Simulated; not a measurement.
# Bis(oxalato)borate (C4BO8−): a spread of methods and bases

How do the results and run time of bis(oxalato)borate (C4BO8−) respond when the settings are drawn wide?

Program: an electronic-structure code, Gaussian basis. Level of theory: the settings change from run to run. These are calculated values, not measurements.

11 further runs of the same task are left out: 3 that didn't finish, 8 set aside as unsound or not needed.

## Step 1: The geometry

The geometry comes from an earlier relaxation with r2SCAN-D4/def2-SVP; it is a stationary point, not always the lowest conformer.

SMILES `O=C1O[B-]2(OC1=O)OC(=O)C(=O)O2`, 13 atoms, charge -1, spin multiplicity 1.

Atoms are counted from 1 here; the program's logs count them from 0.

Bond lengths: O1–C2 1.204 Å, C2–O3 1.330 Å, C2–C6 1.551 Å, O3–B4 1.473 Å, B4–O5 1.473 Å, B4–O8 1.473 Å, B4–O13 1.473 Å, O5–C6 1.330 Å, C6–O7 1.204 Å, O8–C9 1.330 Å, C9–O10 1.204 Å, C9–C11 1.551 Å, C11–O12 1.204 Å, C11–O13 1.330 Å. Angles: O1–C2–O3 126.5°, O1–C2–C6 126.1°, O3–C2–C6 107.3°, C2–O3–B4 109.9°, O3–B4–O5 105.5°, O3–B4–O8 111.5°, O3–B4–O13 111.5°, O5–B4–O8 111.5°, O5–B4–O13 111.5°, O8–B4–O13 105.5°, B4–O5–C6 109.9°, C2–C6–O5 107.3°, C2–C6–O7 126.1°, O5–C6–O7 126.5°, B4–O8–C9 109.9°, O8–C9–O10 126.5°, O8–C9–C11 107.3°, O10–C9–C11 126.1° and more.

## Step 2: HSE06/6-31G*


The input, in.yaml:

```yaml
crystal:
  periodic: [false, false, false]
  atoms:
    - {symbol: O, position_ang: [3.456883, -0.309372, -0.843897]}
    - {symbol: C, position_ang: [2.030200, -0.472835, -0.549512]}
    - {symbol: O, position_ang: [0.810582, -0.065428, -0.755932]}
    - {symbol: B, position_ang: [0.272313, 0.242477, -0.202186]}
    - {symbol: O, position_ang: [0.714970, -0.342996, 1.153027]}
    - {symbol: C, position_ang: [1.826021, -0.425094, 0.982577]}
    - {symbol: O, position_ang: [2.683849, -0.889067, 2.088499]}
    - {symbol: O, position_ang: [-1.056298, -1.138443, -0.452137]}
    - {symbol: C, position_ang: [-2.096984, -0.142185, -0.558433]}
    - {symbol: O, position_ang: [-3.261673, -0.878840, -0.373945]}
    - {symbol: C, position_ang: [-2.140401, 0.989973, -0.194126]}
    - {symbol: O, position_ang: [-2.719007, 2.281553, -0.222723]}
    - {symbol: O, position_ang: [-0.846333, 1.056204, -0.017421]}
basis:
  gaussian: {orbitals: "6-31G*"}
total_charge: -1
magnetization: {spin_polarized: true, initial_magnetization: 0}
hamiltonian: {xc: {name: HSE06}}
scf: {lower_state_search: off}
output: {forces: true}
```

On the command line:

```
> dft run in.yaml --threads 4 --pin off --events-out ev --progress --plain --max-ram 6963MiB
```

Output, shortened:

```text
Functional definition: HSE06
  name "HSE06"
  cite "Heyd, Scuseria & Ernzerhof, J. Chem. Phys. 118, 8207 (2003) doi:10.1063/1.1564060"
  cite "Krukau, Vydrov, Izmaylov & Scuseria, J. Chem. Phys. 125, 224106 (2006) doi:10.1063/1.2404663"
  cite "Heyd & Scuseria, J. Chem. Phys. 120, 7274 (2004) doi:10.1063/1.1668634"
  cite "Ernzerhof & Perdew, J. Chem. Phys. 109, 3313 (1998) doi:10.1063/1.476928"
  cite "Perdew, Burke & Ernzerhof, Phys. Rev. Lett. 77, 3865 (1996) doi:10.1103/PhysRevLett.77.3865"
  parent pbe
[...]
  # The whole range is PBE's own exchange, as in plane waves. The composition of these papers is wPBEh.
[...]
1723 factors; integrals over basis functions are off by at most 1.2e-3 eV
118 factors; integrals over basis functions are off by at most 2.0e-7 eV
[...]
mean field -21146.38706763 eV, -777.1153911995 hartree, gradient 4.6e-6 eV, S^2 0.000000; 0 other end points of the search recorded, 0 dependent functions left out
[...]
reference -21146.38708800 eV, -777.1153919479 hartree; 47, 47 occupied and 148, 148 virtual orbitals, 1723 factors
Total energy: -21146.38708800 eV, -777.1153919479 hartree
Atom 0 at     3.456883    -0.309372    -0.843897 Å, force    -9.530191    -0.982526    -0.936149 eV/Å
Atom 1 at     2.030200    -0.472835    -0.549512 Å, force    13.412644     1.050486     3.420411 eV/Å
Atom 2 at     0.810582    -0.065428    -0.755932 Å, force    88.639324   -44.761527   -95.872686 eV/Å
Atom 3 at     0.272313     0.242477    -0.202186 Å, force   -92.037627    44.040570    89.781588 eV/Å
Atom 4 at     0.714970    -0.342996     1.153027 Å, force   -13.607822     3.690714     4.762163 eV/Å
Atom 5 at     1.826021    -0.425094     0.982577 Å, force    17.281236    -7.603114     5.874497 eV/Å
Atom 6 at     2.683849    -0.889067     2.088499 Å, force    -3.468677     2.925495    -6.715638 eV/Å
Atom 7 at    -1.056298    -1.138443    -0.452137 Å, force    -3.018040     4.370728    -1.546960 eV/Å
Atom 8 at    -2.096984    -0.142185    -0.558433 Å, force    -7.108445   -30.607402    -2.891749 eV/Å
Atom 9 at    -3.261673    -0.878840    -0.373945 Å, force     2.987729     4.010116    -1.576271 eV/Å
Atom 10 at    -2.140401     0.989973    -0.194126 Å, force     0.144635    25.720673     2.902101 eV/Å
Atom 11 at    -2.719007     2.281553    -0.222723 Å, force     1.591123    -8.229874     0.393824 eV/Å
Atom 12 at    -0.846333     1.056204    -0.017421 Å, force     4.714111     6.375661     2.404868 eV/Å
Dipole moment:     0.372186     0.326616    -0.769260 e Å
Checks for a lower state left out: stability, starts, cluster_reference, orbital_swaps, neighbouring_geometries, increment
```

It took 8 s on 4 threads of Arm Neoverse V2, shared host; peak memory 0.76 GiB.

Largest force 138.029 eV/Å, ⟨S²⟩ 0.000.

## Step 3: B3LYP/def2-TZVPP

Set apart from the defaults: multiplicity 3, coordinates scaled by 0.96, a grid of angular degree 47, D3(BJ) with three-body dispersion.

The input, in.yaml:

```yaml
crystal:
  periodic: [false, false, false]
  atoms:
    - {symbol: O, position_ang: [3.159463, -0.404766, -0.967493]}
    - {symbol: C, position_ang: [2.139084, -0.307864, -0.433677]}
    - {symbol: O, position_ang: [1.019319, -0.027345, -0.979109]}
    - {symbol: B, position_ang: [0.000094, 0.000597, 0.000180]}
    - {symbol: O, position_ang: [0.643256, -0.299575, 1.222831]}
    - {symbol: C, position_ang: [1.890147, -0.488291, 1.023579]}
    - {symbol: O, position_ang: [2.682759, -0.750698, 1.822598]}
    - {symbol: O, position_ang: [-1.022641, -0.931482, -0.289720]}
    - {symbol: C, position_ang: [-2.141396, -0.327480, -0.406194]}
    - {symbol: O, position_ang: [-3.163949, -0.812053, -0.640940]}
    - {symbol: C, position_ang: [-1.887896, 1.123179, -0.183858]}
    - {symbol: O, position_ang: [-2.678594, 1.965408, -0.214849]}
    - {symbol: O, position_ang: [-0.639635, 1.260379, 0.046643]}
basis:
  gaussian: {orbitals: def2-TZVPP, final_grid: {core_spheres: 20, valence_spheres: 16, degree: 47}}
total_charge: -1
magnetization: {spin_polarized: true, initial_magnetization: 2}
hamiltonian: {xc: {name: B3LYP}, dispersion: d3bjatm}
scf: {omitted_lower_state_checks: [starts]}
output: {forces: true}
```

Same command.

Output, shortened:

```text
Functional definition: B3LYP
  name "B3LYP"
  cite "Stephens, Devlin, Chabalowski & Frisch, J. Phys. Chem. 98, 11623 (1994) doi:10.1021/j100096a001"
  cite "Becke, Phys. Rev. A 38, 3098 (1988) doi:10.1103/PhysRevA.38.3098"
  cite "Lee, Yang & Parr, Phys. Rev. B 37, 785 (1988) doi:10.1103/PhysRevB.37.785"
  cite "Vosko, Wilk & Nusair, Can. J. Phys. 58, 1200 (1980) doi:10.1139/p80-159"
[...]
2097 factors; their error is unknown
[...]
mean field -21211.95599349 eV, -779.5250047806 hartree, gradient 2.5e-5 eV, S^2 2.006348; 0 other end points of the search recorded, 0 dependent functions left out
[...]
reference -21211.95628479 eV, -779.5250154855 hartree; 48, 46 occupied and 355, 357 virtual orbitals, 2097 factors
Total energy: -21212.60836732 eV, -779.5489790765 hartree
Atom 0 at     3.159463    -0.404766    -0.967493 Å, force     6.871276    -0.666552    -3.506066 eV/Å
[...]
Atom 4 at     0.643256    -0.299575     1.222831 Å, force    -2.911643     0.219630     1.911589 eV/Å
Atom 5 at     1.890147    -0.488291     1.023579 Å, force    -1.264289     0.868998    -4.200106 eV/Å
Atom 6 at     2.682759    -0.750698     1.822598 Å, force     5.367167    -1.758876     5.296425 eV/Å
Atom 7 at    -1.022641    -0.931482    -0.289720 Å, force     0.836931    -2.637648    -0.182086 eV/Å
Atom 8 at    -2.141396    -0.327480    -0.406194 Å, force     1.208102     1.169476     0.348001 eV/Å
Atom 9 at    -3.163949    -0.812053    -0.640940 Å, force    -4.534507    -2.039905    -1.026287 eV/Å
Atom 10 at    -1.887896     1.123179    -0.183858 Å, force     0.732804    -1.551875    -0.063346 eV/Å
Atom 11 at    -2.678594     1.965408    -0.214849 Å, force    -3.542974     3.632946    -0.157588 eV/Å
Atom 12 at    -0.639635     1.260379     0.046643 Å, force     1.671343     2.143836     0.550084 eV/Å
Dipole moment:     0.164958    -0.032173     0.024260 e Å
Checks for a lower state left out: starts
```

Run time: 49 s. Hardware: 4 threads of Arm Neoverse V2, shared host; peak memory 1.6 GiB.

Largest force 7.743 eV/Å, ⟨S²⟩ 2.006.

## Step 4: HF/pcseg-2

This run has a grid of angular degree 11.

The input, in.yaml:

```yaml
crystal:
  periodic: [false, false, false]
  atoms:
    - {symbol: O, position_ang: [3.291107, -0.421632, -1.007805]}
    - {symbol: C, position_ang: [2.228212, -0.320692, -0.451747]}
    - {symbol: O, position_ang: [1.061790, -0.028485, -1.019905]}
    - {symbol: B, position_ang: [0.000098, 0.000622, 0.000187]}
    - {symbol: O, position_ang: [0.670059, -0.312057, 1.273782]}
    - {symbol: C, position_ang: [1.968903, -0.508637, 1.066228]}
    - {symbol: O, position_ang: [2.794541, -0.781977, 1.898539]}
    - {symbol: O, position_ang: [-1.065251, -0.970294, -0.301792]}
    - {symbol: C, position_ang: [-2.230620, -0.341125, -0.423119]}
    - {symbol: O, position_ang: [-3.295780, -0.845888, -0.667646]}
    - {symbol: C, position_ang: [-1.966559, 1.169978, -0.191519]}
    - {symbol: O, position_ang: [-2.790202, 2.047300, -0.223801]}
    - {symbol: O, position_ang: [-0.666286, 1.312895, 0.048587]}
basis:
  gaussian: {orbitals: pcseg-2, final_grid: {core_spheres: 5, valence_spheres: 4, degree: 11}}
total_charge: -1
hamiltonian: {xc: {name: HF}}
output: {forces: true}
```

The command is unchanged.

Output, shortened:

```text
Functional definition: HF
  name "HF"
  cite "Fock, Z. Phys. 61, 126 (1930) doi:10.1007/BF01340294"
  parent pbe
[...]
2659 factors; their error is unknown
[...]
mean field -21106.66493220 eV, -775.6556296469 hartree, gradient 8.9e-6 eV, S^2 0.000000; 0 other end points of the search recorded, 0 dependent functions left out
[...]
reference -21106.66493220 eV, -775.6556296469 hartree; 47, 47 occupied and 343, 343 virtual orbitals, 2659 factors
Total energy: -21106.66493220 eV, -775.6556296469 hartree
Atom 0 at     3.291107    -0.421632    -1.007805 Å, force    -2.539353     0.233496     1.375589 eV/Å
Atom 1 at     2.228212    -0.320692    -0.451747 Å, force     1.018840     0.098431    -1.793715 eV/Å
Atom 2 at     1.061790    -0.028485    -1.019905 Å, force     1.264515    -0.430433     1.352874 eV/Å
Atom 3 at     0.000098     0.000622     0.000187 Å, force    -0.000293    -0.001040     0.000135 eV/Å
Atom 4 at     0.670059    -0.312057     1.273782 Å, force     1.653325    -0.148866    -0.926419 eV/Å
Atom 5 at     1.968903    -0.508637     1.066228 Å, force     0.371175    -0.372775     1.997002 eV/Å
Atom 6 at     2.794541    -0.781977     1.898539 Å, force    -1.956681     0.657531    -2.033121 eV/Å
Atom 7 at    -1.065251    -0.970294    -0.301792 Å, force    -1.261058     1.422403    -0.038715 eV/Å
Atom 8 at    -2.230620    -0.341125    -0.423119 Å, force    -1.024373    -1.748921    -0.395618 eV/Å
Atom 9 at    -3.295780    -0.845888    -0.667646 Å, force     2.544606     1.252882     0.591160 eV/Å
Atom 10 at    -1.966559     1.169978    -0.191519 Å, force    -0.365642     2.023574     0.192375 eV/Å
Atom 11 at    -2.790202     2.047300    -0.223801 Å, force     1.952024    -2.140075     0.067716 eV/Å
Atom 12 at    -0.666286     1.312895     0.048587 Å, force    -1.657085    -0.846207    -0.389264 eV/Å
Dipole moment:     0.000087     0.000474     0.000131 e Å
```

It took 17 s on 4 threads of Arm Neoverse V2, shared host; peak memory 2.2 GiB.

Largest force 2.897 eV/Å.

## Step 5: B3LYP/def2-mTZVP

Set apart from the defaults: unrestricted orbitals.

in.yaml, as its differences from that of step 4:

```diff
@@ -17,5 +17,6 @@
 basis:
-  gaussian: {orbitals: pcseg-2, final_grid: {core_spheres: 5, valence_spheres: 4, degree: 11}}
+  gaussian: {orbitals: def2-mTZVP}
 total_charge: -1
-hamiltonian: {xc: {name: HF}}
-output: {forces: true}
+magnetization: {spin_polarized: true, initial_magnetization: 0}
+hamiltonian: {xc: {name: B3LYP}}
+scf: {omitted_lower_state_checks: [starts]}
```

The command is unchanged.

Output, shortened:

```text
Functional definition: B3LYP
  name "B3LYP"
  cite "Stephens, Devlin, Chabalowski & Frisch, J. Phys. Chem. 98, 11623 (1994) doi:10.1021/j100096a001"
  cite "Becke, Phys. Rev. A 38, 3098 (1988) doi:10.1103/PhysRevA.38.3098"
  cite "Lee, Yang & Parr, Phys. Rev. B 37, 785 (1988) doi:10.1103/PhysRevB.37.785"
  cite "Vosko, Wilk & Nusair, Can. J. Phys. 58, 1200 (1980) doi:10.1139/p80-159"
[...]
2126 factors; their error is unknown
[...]
mean field -21216.21383960 eV, -779.6814777392 hartree, gradient 2.8e-5 eV, S^2 0.000000; 0 other end points of the search recorded, 0 dependent functions left out
reference -21216.21414392 eV, -779.6814889225 hartree; 47, 47 occupied and 240, 240 virtual orbitals, 2126 factors
Total energy: -21216.21414392 eV, -779.6814889225 hartree
Checks for a lower state left out: starts
```

Wall time 18 s (4 threads of Arm Neoverse V2, shared host); peak memory 1.6 GiB.

⟨S²⟩ 0.000.

## Step 6: All runs side by side

```
           level  charge  multiplicity  geometry  functions  energy (eV)  time
    HSE06/6-31G*      -1             1    shaken        195   -21146.387   8 s
B3LYP/def2-TZVPP      -1             3    scaled        403   -21212.608  49 s
      HF/pcseg-2      -1             1   relaxed        390   -21106.665  17 s
B3LYP/def2-mTZVP      -1             1   relaxed        287   -21216.214  18 s
```

## Step 7: Outcome

| quantity | value |
| --- | --- |
| runs | 4 |
| quickest | HSE06/6-31G*, 8 s |
| slowest | B3LYP/def2-TZVPP, 49 s |
| spread of total energies, same state and geometry | 109.5 eV |

**Reading.** Run time spans a factor of 6, from HSE06/6-31G* to B3LYP/def2-TZVPP. The jobs differ in tasks and options as well as level. Total energies at one charge and spin differ by 110 eV between levels, so only differences within one level mean anything. At the r2SCAN-D4/def2-SVP geometry and in the same state, runs without warnings or point charges leave forces up to 2.90 eV/Å (HF/pcseg-2), against 138.0 eV/Å where the atoms were moved.
